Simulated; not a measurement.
**Molecular dynamics of CsBaSiHO4**

The input (input.yaml):

```yaml
crystal:
  lattice:
    - [6.243128, 0.0, 0.0]
    - [0.0, 8.509469, 0.0]
    - [-2.95646, 0.0, 5.502699]
  atoms:
    - { symbol: Cs, position: [0.42561028, 0.23157605, 0.77078576] }
    - { symbol: Cs, position: [0.59454131, 0.72824286, 0.280235] }
    - { symbol: Ba, position: [-0.00031323, 0.48158951, 0.00525948] }
    - { symbol: Ba, position: [0.97762655, 1.0016319, 0.9670757] }
    - { symbol: Si, position: [0.6623995, 0.22351943, 0.34662268] }
    - { symbol: Si, position: [0.31309297, 0.74666524, 0.61789302] }
    - { symbol: H, position: [0.51291501, -0.00637742, 0.45532635] }
    - { symbol: H, position: [0.43876485, 0.52399334, 0.50265583] }
    - { symbol: O, position: [0.82479033, 0.2057773, 0.20769518] }
    - { symbol: O, position: [0.18648534, 0.75027998, 0.78286108] }
    - { symbol: O, position: [0.87937631, 0.2287358, 0.63371606] }
    - { symbol: O, position: [0.15981209, 0.76513999, 0.32557405] }
    - { symbol: O, position: [0.45325048, 0.35943848, 0.23671994] }
    - { symbol: O, position: [0.5512903, 0.8553857, 0.70322288] }
    - { symbol: O, position: [0.52116511, 0.04552488, 0.31054482] }
    - { symbol: O, position: [0.49722441, 0.56823618, 0.67822846] }
basis:
  ecutwfc: 420.0
kpoints:
  mp_grid: { grid: [2, 2, 2] }
hamiltonian:
  xc: pbe
  dispersion: d3bj
scf:
  occupations: { method: fermi_dirac, width: 0.05 }
  lower_state_search: "off"
md:
  timestep: 0.5
  n_steps: 170
  ensemble: nvt_langevin
  temperature: 1120.0
  initial_velocities: maxwell_boltzmann
  seed: 588805
  friction: 0.02
```

Run as:

```bash
$ dft run input.yaml --threads 1 --pin off --max-ram 3072MiB --backend cpu --events-out ev --progress --plain --runs-dir out
```

It goes on from the last frame of an earlier run, with new velocities.

Output, in part (step lines):

```
md step     0: t =     0.00 fs  T =  1050.0 K  F+E_penalty+E_count = -29101.17594183 eV  E_kin = 2.171568 eV  (9 SCF iters)
[... lines left out ...]
```

The steps, from the saved trajectory:

| time (fs) | T (K) | potential energy less start (eV) |
| --- | --- | --- |
| 0.0 | 1050 | 0.000 |
| 2.5 | 1042 | 0.114 |
| 5.0 | 984 | 0.324 |
| 7.5 | 815 | 0.483 |
| 10.0 | 800 | 0.533 |
| 12.5 | 849 | 0.593 |
| 15.0 | 961 | 0.387 |
| 17.5 | 1036 | 0.390 |
| 20.0 | 1237 | 0.133 |
| 22.5 | 1157 | 0.232 |
| 25.0 | 1204 | 0.028 |
| 27.5 | 1274 | -0.023 |
| 30.0 | 1275 | -0.116 |
| 32.5 | 1200 | -0.041 |
| 35.0 | 1158 | 0.063 |
| 37.5 | 1074 | 0.236 |
| 40.0 | 1059 | 0.240 |
| 42.5 | 1156 | 0.099 |
| 45.0 | 1167 | -0.107 |
| 47.5 | 1166 | -0.233 |
| 50.0 | 1106 | -0.264 |
| 52.5 | 1270 | -0.228 |
| 55.0 | 1203 | -0.031 |
| 57.5 | 928 | 0.042 |
| 60.0 | 924 | -0.002 |
| 62.5 | 947 | -0.191 |
| 65.0 | 1270 | -0.431 |
| 67.5 | 1077 | -0.323 |
| 70.0 | 1159 | -0.218 |
| 72.5 | 1067 | -0.072 |
| 75.0 | 1040 | -0.040 |
| 77.5 | 1016 | -0.039 |
| 80.0 | 1062 | -0.208 |
| 82.5 | 1121 | -0.427 |
| 85.0 | 1047 | -0.321 |

The run went to its last step. A run of 0.085 ps of so small a system gives no equilibrium averages. Limits of this set-up: coarse k mesh.

Mean squared displacements from the first frame to the last, about the centre of mass: Cs 0.14 Å², Ba 0.10 Å², Si 0.12 Å², H 0.25 Å², O 0.18 Å².

Last frame:

```xyz
16
Lattice="6.2431 0.0000 0.0000 0.0000 8.5095 0.0000 -2.9565 0.0000 5.5027" Properties=species:S:1:pos:R:3
Cs 0.305 1.919 4.150
Cs 3.343 6.306 1.257
Ba -0.184 4.074 0.302
Ba 3.325 8.399 5.070
Si 3.238 2.216 2.237
Si 0.000 6.375 3.300
H 1.724 0.163 2.599
H 1.230 4.205 3.323
O 4.531 2.260 1.250
O -1.482 6.551 4.225
O 3.569 2.423 3.849
O -0.023 6.448 1.728
O 1.986 3.086 1.687
O 1.063 7.407 3.915
O 2.420 0.577 2.074
O 0.884 4.821 3.973
```

Run time: 34 min on 1 thread of Arm Neoverse N1, on a shared host, peak memory 0.65 GiB.
